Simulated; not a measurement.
**GaHCl2 (singlet): inputs that go wrong at distance Cl1–Ga2 = 4.746 Å**

3 inputs are run for GaHCl2 (singlet) as typed; the log has to tell whether the result can be used and what must change.

Computed with an electronic-structure code, Gaussian basis. Level: the settings change from run to run.

## Step 1: The system

The geometry derives from a PBE0/def2-TZVP stationary point (not a proven minimum). One bond is set to the value named and the two fragments are kept rigid. No spin-orbit coupling is included. The filled d shell of Ga counts as core when cores are frozen.

4 atoms, charge 0, spin multiplicity 1.

Atoms are counted from 1 here; the program's logs count them from 0.

Bond lengths: Ga2–Cl3 2.129 Å, Ga2–H4 1.545 Å. Angles: Cl3–Ga2–H4 122.3°.

## Step 2: Try 1

Input file in.yaml:

```yaml
crystal:
  periodic: [false, false, false]
  atoms:
    - {symbol: Cl, position_ang: [0.000000, -1.629227, 3.456388]}
    - {symbol: Ga, position_ang: [0.000000, 0.909479, -0.553536]}
    - {symbol: Cl, position_ang: [0.000000, -0.229169, -2.352048]}
    - {symbol: H, position_ang: [0.000000, 2.454645, -0.553536]}
basis:
  gaussian: {orbitals: STO-3G}
correlation: {method: fic_mrcisd_q, electrons: valence, active_space: {window: {electrons: 2, orbitals: 2}, states: [{multiplicity: 1, weights: []}]}}
```

The run is started by

```
$ dft run in.yaml --threads 1 --pin off --events-out ev --progress --plain --max-ram 2393MiB
```

Standard output:

```text
Error: set 0 has no weights, but each of its states needs one positive weight
```

It took 0.03 s on 1 thread of Intel Xeon at 2.50GHz, shared host.

What is wrong: The run was refused. The states' weights or spin are impossible. To mend it, give positive weights and a multiplicity that fits.

## Step 3: Try 2

Input file in.yaml:

```yaml
crystal:
  periodic: [false, false, false]
  atoms:
    - {symbol: Cl, position_ang: [0.000000, -1.629227, 3.456388]}
    - {symbol: Ga, position_ang: [0.000000, 0.909479, -0.553536]}
    - {symbol: Cl, position_ang: [0.000000, -0.229169, -2.352048]}
    - {symbol: H, position_ang: [0.000000, 2.454645, -0.553536]}
basis:
  gaussian: {orbitals: STO-3G}
correlation: {active_space: {window: {electrons: 0, orbitals: 1}}}
accuracy: high
```

Same command.

Standard output, cut to the lines that bear on the results:

```text
Functional definition: HF
  name "HF"
  cite "Fock, Z. Phys. 61, 126 (1930) doi:10.1007/BF01340294"
  parent pbe
[...]
534 factors; integrals over basis functions are off by at most 6.3e-9 eV
[...]
mean field -76476.71150827 eV, -2810.4673101521 hartree, gradient 4.9e-8 eV, S^2 0.000000; 10 other end points of the search recorded, 0 dependent functions left out
reference -76476.71150827 eV, -2810.4673101521 hartree; 33, 33 occupied and 4, 4 virtual orbitals, 534 factors
state -76476.71150827 eV, -2810.4673101521 hartree
WARN: a failure stopped the search among other active orbitals (see `irrep_search_failure`), so a lower minimum may lie there
Total energy: -76476.71150827 eV, -2810.4673101521 hartree
```

Wall time 14 s (1 thread of Intel Xeon at 2.50GHz, shared host).

The program accepted this input and the run converged. From the report: 1 determinant; active occupations 0.00. With so small a space the active step adds no correlation: the energy is the mean field's. The report marks this result as in doubt.

## Step 4: Try 3

Input file in.yaml:

```yaml
crystal:
  periodic: [false, false, false]
  atoms:
    - {symbol: Cl, position_ang: [0.300000, 0.959479, -0.553536]}
    - {symbol: Ga, position_ang: [0.000000, 0.909479, -0.553536]}
    - {symbol: Cl, position_ang: [0.000000, -0.229169, -2.352048]}
    - {symbol: H, position_ang: [0.000000, 2.454645, -0.553536]}
basis:
  gaussian: {orbitals: cc-pVDZ, point_charges: [{charge: -1.00, position_ang: [2.954, -0.590, -0.144]}]}
magnetization: {spin_polarized: true, initial_magnetization: 0}
correlation: {method: ccsd_t, electrons: valence}
```

Launched as before.

Standard output:

```text
Functional definition: HF
  name "HF"
  cite "Fock, Z. Phys. 61, 126 (1930) doi:10.1007/BF01340294"
  parent pbe
  exchange = exact_x
  correlation = 0
775 factors; integrals over basis functions are off by at most 1.2e-3 eV
mean field evaluation 1: about -72969.4802 eV, gradient 7.3e1 eV
mean field evaluation 2: about -72970.0200 eV, gradient 7.3e1 eV
mean field evaluation 4: about -72979.5211 eV, gradient 4.7e0 eV
mean field evaluation 8: about -72979.6664 eV, gradient 2.4e-1 eV
mean field evaluation 16: about -72979.6760 eV, gradient 2.0e-2 eV
mean field evaluation 32: about -72979.7929 eV, gradient 7.7e-1 eV
mean field evaluation 64: about -72979.6760 eV, gradient 8.1e-3 eV
mean field evaluation 96: about -72980.0242 eV, gradient 1.5e0 eV
mean field evaluation 128: about -72980.0460 eV, gradient 6.1e-2 eV
mean field evaluation 160: about -72980.0079 eV, gradient 2.0e-1 eV
mean field evaluation 192: about -72979.9175 eV, gradient 1.4e-2 eV
mean field evaluation 224: about -72980.0247 eV, gradient 2.7e-4 eV
mean field evaluation 256: about -72979.9433 eV, gradient 3.3e-1 eV
mean field evaluation 288: about -72979.8502 eV, gradient 2.2e0 eV
mean field evaluation 320: about -72979.9442 eV, gradient 5.4e-1 eV
Error: SIGTERM received: run cancelled behind 326 evaluations of the mean field
```

It took 79 s on 1 thread of Intel Xeon at 2.50GHz, shared host.

**Diagnosis.** The run was cut at its time limit. One atom lies on top of another. The shortest distance is 0.30 Å, against 1.55 Å in the geometry of step 1. Fix: restore its position.

## Step 5: How the runs ended

| try | level | ended | cause | time |
| --- | --- | --- | --- | --- |
| 1 | MRCISD+Q(2,2)/STO-3G | refused | the states' weights or spin are impossible | 0.03 s |
| 2 | CASSCF(0,1)/STO-3G | converged |  | 14 s |
| 3 | CCSD(T) on UHF/cc-pVDZ | cut at its time limit | one atom lies on top of another | 79 s |

1 refused, 1 converged, 1 cut at its time limit.
